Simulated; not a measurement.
# ZrBr: stress in a strained cell, part 2 of 2

Aim: deform ZrBr (equal xx and yy strain of +2 %) and compute stress, forces and field gradients with LAPW, PAW and all-electron datasets made for the crystal.

DFT LDA; a database cell (COD). «Crystal datasets» are all-electron PAW datasets made for this crystal. Earlier steps stand in the parts before.

**5. All-electron PAW on datasets made for the crystal**

input.yaml

```yaml
crystal:
  lattice:
    - [1.7865824152, 1.0314838383, 9.357]
    - [-1.7865824152, 1.0314838383, 9.357]
    - [0.0, -2.0629676766, 9.357]
  atoms:
    - { symbol: Zr, position: [0.2092, 0.2092, 0.2092] }
    - { symbol: Zr, position: [0.7908, 0.7908, 0.7908] }
    - { symbol: Br, position: [0.3917, 0.3917, 0.3917] }
    - { symbol: Br, position: [0.6083, 0.6083, 0.6083] }
kpoints:
  mp_grid: { grid: [10, 10, 10] }
scf:
  occupations: { method: fermi_dirac, width: 0.02 }
hamiltonian:
  xc: lda
  pseudopotentials: { kind: all_electron, datasets: crystal }
output:
  forces: true
  stress: true
  eigenvalues: true
  efg: { contact_densities: true }
```

Command:

```
$ dft run input.yaml --threads 1 --pin off --max-ram 4096MiB --backend cpu --events-out ev --progress --plain --runs-dir out
```

What it wrote:

```text
basis.fft_grid_basis auto: the FFT boxes are laid along the combinations [[1, 0, -1], [0, 1, -1], [0, 0, 1]] of the cell's own vectors, 3.573, 3.573 and 9.582 Å long. The dense box has 18×18×48 points. Along the cell's own vectors, as sized, it would have 48×48×48, 7.11 times as many. Of the 12 symmetry operations that the crystal satisfies within crystal.symmetry.tolerance (time reversal apart; of a slab, those that keep its plane) the dense box along the cell's own vectors carries 12, and the one as laid loses 8 of those. basis.fft_grid_basis: typed keeps the cell's own vectors: state it where this run's energies or levels are differenced outside the engine with another run's, or held beside a run that keeps those vectors.
hamiltonian.pseudopotentials.datasets: crystal makes datasets for this crystal and solves the spheres of its atoms anew in each pass: cutoff 220.0 eV, the density's 880.0 eV; for an error of 0.50 meV an atom under PBE, 2.0 meV for the cell; an energy difference from a run of another recipe may be off by several times the error for the cell, under r2SCAN by more, where some 0.1 meV an atom stays at smaller errors; Br in spheres of 1.376 Å, 7 of its electrons in bands, 10 on its site; Zr in spheres of 1.376 Å, 12 of its electrons in bands; only band paths and densities of states list, in semicore columns, the levels of the semicore shells that are solved separately: 3d of Br
band count auto-derived: 29 (N_el = 38.0; filled up to band 19; 23 by the electrons, moments and atoms)
Zr: output.efg is read without spin–orbit coupling, which moves field gradients at and beside such atoms by some per cent and up to a factor of two; PAW files take it under magnetization.noncollinear and magnetization.spin_orbit
Engine: dft
Pseudopotentials: kind: all_electron
Pseudopotential: Zr, paw, valence charge 12, recommended cutoff 220 eV (normal), Koelling and Harmon's equation, gaussian nucleus
Pseudopotential: Br, paw, valence charge 17, recommended cutoff 220 eV (normal), Koelling and Harmon's equation, gaussian nucleus
Functional definition: SPW92
  exchange = slater_x
  correlation = pw_c
Crystal: 4 atoms, lattice volume = 103.460 Å³
Basis set: ecut = 220 eV, 791 PW (Γ), FFT grids on a1−a3, a2−a3, a3
Bands: 29, of which v1, the nominal top of the filled ones, is band 19 counted from 1 (18 counted from 0)
Symmetry: 12 space group operations
Space group: R-3m (ITA 166), of the structure as read, at distance tolerance 4.7e-5 Å
k-points: 116 of 1000
Non-local potential: Zr, projectors of the file, l = 0: 2, l = 1: 2, l = 2: 2
Non-local potential: Br, projectors of the file, l = 0: 2, l = 1: 1
PAW form: soft (Blöchl's): semilocal exchange-correlation on the pseudo side does not see the compensation charge
PAW one-centre angular grid: Zr, 590 points (default); XC on its mesh's 1891 points in the sphere
PAW one-centre angular grid: Br, 110 points (default); XC on its mesh's 1905 points in the sphere
Initial density: superposition of atomic densities (neutral atoms: chi_scale 0, normalization atom)
Initial wavefunctions: pseudopotential atomic-orbital guess
Functional: x = slater, c = lda
iter 1 solved again at ethr=1.55e-2 eV; its pass at ethr=1.00e-1 eV (dr2=5.89e0 eV) is discarded
SCF iter   1: F=—  HF=-337318.982519 eV  |F-HF|=—  |Δ(HF+E_count)|=         —  Δρ=3.06e-2  dr2=6.45e0  ethr=1.55e-2  ⟨swp⟩=2.4  Hψ=17131  notcnv=0
preconditioner: auto → LDOS  [insulator: Δε(μ)=0.249 eV  Ē_g=8.693 eV  σ=0.020 eV  W_gap=0.81  n_scr=24 (ndim 8)  ℏωp=17.1 eV  f_vac=0.013  D(μ)=0.86/eV (n_scr^D=2)  ε∞_Penn≈4.9  β→1.0]
SCF iter   2: F=—  HF=-337322.387531 eV  |F-HF|=—  |Δ(HF+E_count)|=    3.41e0  Δρ=5.16e-2  dr2=2.86e1  ethr=1.55e-2  ⟨swp⟩=4.8  Hψ=10332  notcnv=0  defer=1  recentre
iter 3 solved again at ethr=1.14e-3 eV; its pass at ethr=1.55e-2 eV (dr2=4.32e-1 eV) is discarded
SCF iter   3: F=—  HF=-337317.819012 eV  |F-HF|=—  |Δ(HF+E_count)|=    4.57e0  Δρ=1.37e-2  dr2=4.85e-1  ethr=1.14e-3  ⟨swp⟩=2.8  Hψ=18064  notcnv=0  defer=13
SCF iter   4: F=—  HF=-337317.734514 eV  |F-HF|=—  |Δ(HF+E_count)|=   8.45e-2  Δρ=9.31e-3  dr2=1.84e-1  ethr=1.14e-3  ⟨swp⟩=3.6  Hψ=9098  notcnv=0
SCF iter   5: F=—  HF=-337317.686382 eV  |F-HF|=—  |Δ(HF+E_count)|=   4.81e-2  Δρ=1.34e-3  dr2=1.87e-3  ethr=4.85e-4  ⟨swp⟩=3.2  Hψ=7655  notcnv=0  defer=2
SCF iter   6: F=—  HF=-337317.688725 eV  |F-HF|=—  |Δ(HF+E_count)|=   2.34e-3  Δρ=4.90e-4  dr2=4.70e-4  ethr=4.92e-6  ⟨swp⟩=3.4  Hψ=9650  notcnv=0  defer=7
SCF iter   7: F=—  HF=-337317.688605 eV  |F-HF|=—  |Δ(HF+E_count)|=   1.19e-4  Δρ=6.85e-5  dr2=3.79e-6  ethr=1.24e-6  ⟨swp⟩=3.0  Hψ=6263  notcnv=0  defer=3
SCF iter   8: F=—  HF=-337317.688605 eV  |F-HF|=—  |Δ(HF+E_count)|=   5.58e-7  Δρ=2.29e-5  dr2=7.29e-7  ethr=9.98e-9  ⟨swp⟩=3.4  Hψ=7387  notcnv=0  defer=2
SCF iter   9: F=-337317.688605 eV  HF=-337317.688605 eV  |F-HF|=5.66e-8  |Δ(HF+E_count)|=   1.83e-7  Δρ=6.08e-6  dr2=7.34e-8  ethr=1.92e-9  ⟨swp⟩=3.0  Hψ=6677  notcnv=0
SCF 1 converged in 9 iterations: F = -337317.688604 eV  dr2 = 7.34e-8
  Residual-converged pass: ⟨swp⟩=3.6  Hψ=7864  notcnv=0  max |occ|·‖R‖ = 6.6e-6 eV (tolerance 6.7e-6 eV)  dr2=7.67e-8  dr2_onsite=1.43e-8  max |Δocc| = 1.7e-9
SCF converged after 9 iterations
Free energy (F): -337317.688604 eV
Harris-Foulkes:  -337317.688604 eV  (|F-HF|=5.66e-8)
Internal energy: -337317.687625 eV  (E = F + TS)
E sigma→0 (E₀):  -337317.688115 eV
Entropy (-TS):   -0.000979 eV (-0.245 meV/atom)
Past the cutoff: the bands carry plane waves up to 1.75 times it, of which those up to 1.5 times it add -0.000246 eV an atom, each by itself; the spheres take 0.000272 eV an atom off the energy for waves past 1.75 times it
By the cutoff:   a pressure is off by up to 0.006 GPa (1.2 times the spheres' own share and the shells' term, over an atom's volume, and 0.004 GPa: a bound that held against runs at twice the plane waves)
Past the cutoffs: a stress includes 0.0025 GPa for waves and charges beyond them, in addition to the slope of what the spheres take
In the spheres:  the bands' charges fall short by 3.6e-6 e at most (sound up to 1e-3), those of shells solved beside the bands by 3.8e-9 e (sound up to 5e-4)
Fermi energy:    11.611095 eV
--- Per-component energies (eV) ---
  The terms above E_closure are by the made datasets' own strengths, without shells solved beside the bands.
--- Forces (eV/Å), atoms counted from 1 ---
  atom   1  Zr     0.00000000     0.00000000    -0.40745892
  atom   2  Zr    -0.00000000    -0.00000000     0.40745892
  atom   3  Br     0.00000000     0.00000000     0.31892145
  atom   4  Br    -0.00000000    -0.00000000    -0.31892145
  max |Σ_I F_I| component: 1.11e-16 eV/Å
--- Stress (GPa, compression-positive) ---
       -6.091314       0.000000      -0.000000
        0.000000      -6.091314       0.000000
       -0.000000       0.000000      -5.062662
  P = ⅓ Tr σ = -5.7484 GPa (-57.484 kbar)
  It holds what live shells' own plane waves past their cutoff add
--- PAW observables at the nuclei: V_zz in 10²¹ V/m², potentials from the cell's mean, atoms counted from 1 ---
  atom   1  Zr V_zz =    -1.670528   η = 0.0000   by run symmetry: allowed
            electrostatic potential = -5919.524659 V   contact ρ = 488434.873568 e/Å³
  atom   2  Zr V_zz =    -1.670528   η = 0.0000   by run symmetry: allowed
            electrostatic potential = -5919.524659 V   contact ρ = 488434.873568 e/Å³
  atom   3  Br V_zz =    +2.276671   η = 0.0000   by run symmetry: allowed
            electrostatic potential = -4905.982653 V   contact ρ = 291934.692866 e/Å³
  atom   4  Br V_zz =    +2.276671   η = 0.0000   by run symmetry: allowed
            electrostatic potential = -4905.982653 V   contact ρ = 291934.692866 e/Å³
--- Band table (eV; the first three rows and the last of 116) ---
  k-point 0: bands = ["-37.9051", "-37.8265", "-16.2369", "-15.8176", "-15.8176", "-15.8142", "-15.7134", "-15.7134", "-5.7638", "-5.5599", "4.8232", "6.1077", "7.7857", "7.7857", "7.9525", "7.9525", "9.0231", "10.2967", "11.7846", "11.7846", "12.2234", "12.3811", "12.3811", "13.1053", "13.1053", "14.5485"]
  k-point 1: bands = ["-37.9011", "-37.8259", "-16.2251", "-15.8885", "-15.8270", "-15.7737", "-15.7385", "-15.7164", "-5.7097", "-5.5173", "4.9500", "6.1756", "7.3904", "7.4543", "7.7131", "7.8949", "9.2608", "10.2304", "11.5176", "11.8039", "12.3161", "12.5062", "12.5120", "13.0366", "13.2598", "14.1777"]
  k-point 2: bands = ["-37.8901", "-37.8246", "-16.1961", "-15.9805", "-15.8510", "-15.8089", "-15.7533", "-15.7250", "-5.5642", "-5.4031", "5.2766", "6.3046", "6.4957", "6.6245", "7.5397", "7.7249", "9.5322", "10.1238", "11.0430", "11.9625", "12.2073", "12.8445", "12.8788", "13.0070", "13.6317", "14.4332"]
  k-point 115: bands = ["-37.9051", "-37.8265", "-16.2367", "-15.8176", "-15.8176", "-15.8144", "-15.7134", "-15.7134", "-5.7403", "-5.5849", "5.1212", "5.6301", "7.8547", "7.8547", "7.8794", "7.8794", "9.7110", "9.8599", "11.7645", "11.7645", "12.2172", "12.4159", "12.4159", "13.1079", "13.1079", "14.1852"]
```

It took 48 s on 1 thread of Arm Neoverse V1, shared host; peak memory 1 GiB.

Result: pressure -5.75 GPa; no gap; largest force 0.407 eV/Å; Vzz Zr1 -1.67 (η = 0.00), Br3 2.28 (η = 0.00) (10²¹ V/m²).

**6. Side by side**

Stress (GPa, compression positive):

```
          method     xx     yy     zz    yz    xz    xy
            LAPW  -6.09  -6.09  -5.06  0.00  0.00  0.00
             PAW  -6.10  -6.10  -5.08  0.00  0.00  0.00
crystal datasets  -6.09  -6.09  -5.06  0.00  0.00  0.00
```

Forces (eV/Å):

| atom | LAPW x | LAPW y | LAPW z | PAW x | PAW y | PAW z | crystal datasets x | crystal datasets y | crystal datasets z |
| --- | --- | --- | --- | --- | --- | --- | --- | --- | --- |
| Zr1 | 0.000 | 0.000 | -0.407 | 0.000 | 0.000 | -0.407 | 0.000 | 0.000 | -0.407 |
| Zr2 | 0.000 | 0.000 | 0.407 | 0.000 | 0.000 | 0.407 | 0.000 | 0.000 | 0.407 |
| Br3 | 0.000 | 0.000 | 0.319 | 0.000 | 0.000 | 0.320 | 0.000 | 0.000 | 0.319 |
| Br4 | 0.000 | 0.000 | -0.319 | 0.000 | 0.000 | -0.320 | 0.000 | 0.000 | -0.319 |

```
          method  pressure (GPa)  largest force (eV/Å)  Vzz Zr1 (10²¹ V/m²)  Vzz Br3 (10²¹ V/m²)  SCF cycles, all passes
            LAPW           -5.75                 0.407                    –                    –                      10
             PAW           -5.76                 0.407                -1.66                 2.29                       8
crystal datasets           -5.75                 0.407                -1.67                 2.28                       9
```

**7. Outcome**

What follows sums up all 2 parts.

```
                                 quantity                                              value
                                 pressure  LAPW -5.75, PAW -5.76, crystal datasets -5.75 GPa
largest shear or deviatoric stress (LAPW)                                           0.69 GPa
```

The largest part of the stress beyond the pressure is 0.69 GPa in size, in the zz component; the atoms are carried along and not relaxed. No run of the undeformed cell stands beside it, so the pressure holds what the given cell had before the change. PAW: stress within 0.01 GPa of LAPW, forces within 1 meV/Å. Crystal datasets: stress within 0.01 GPa of LAPW, forces within 1 meV/Å.
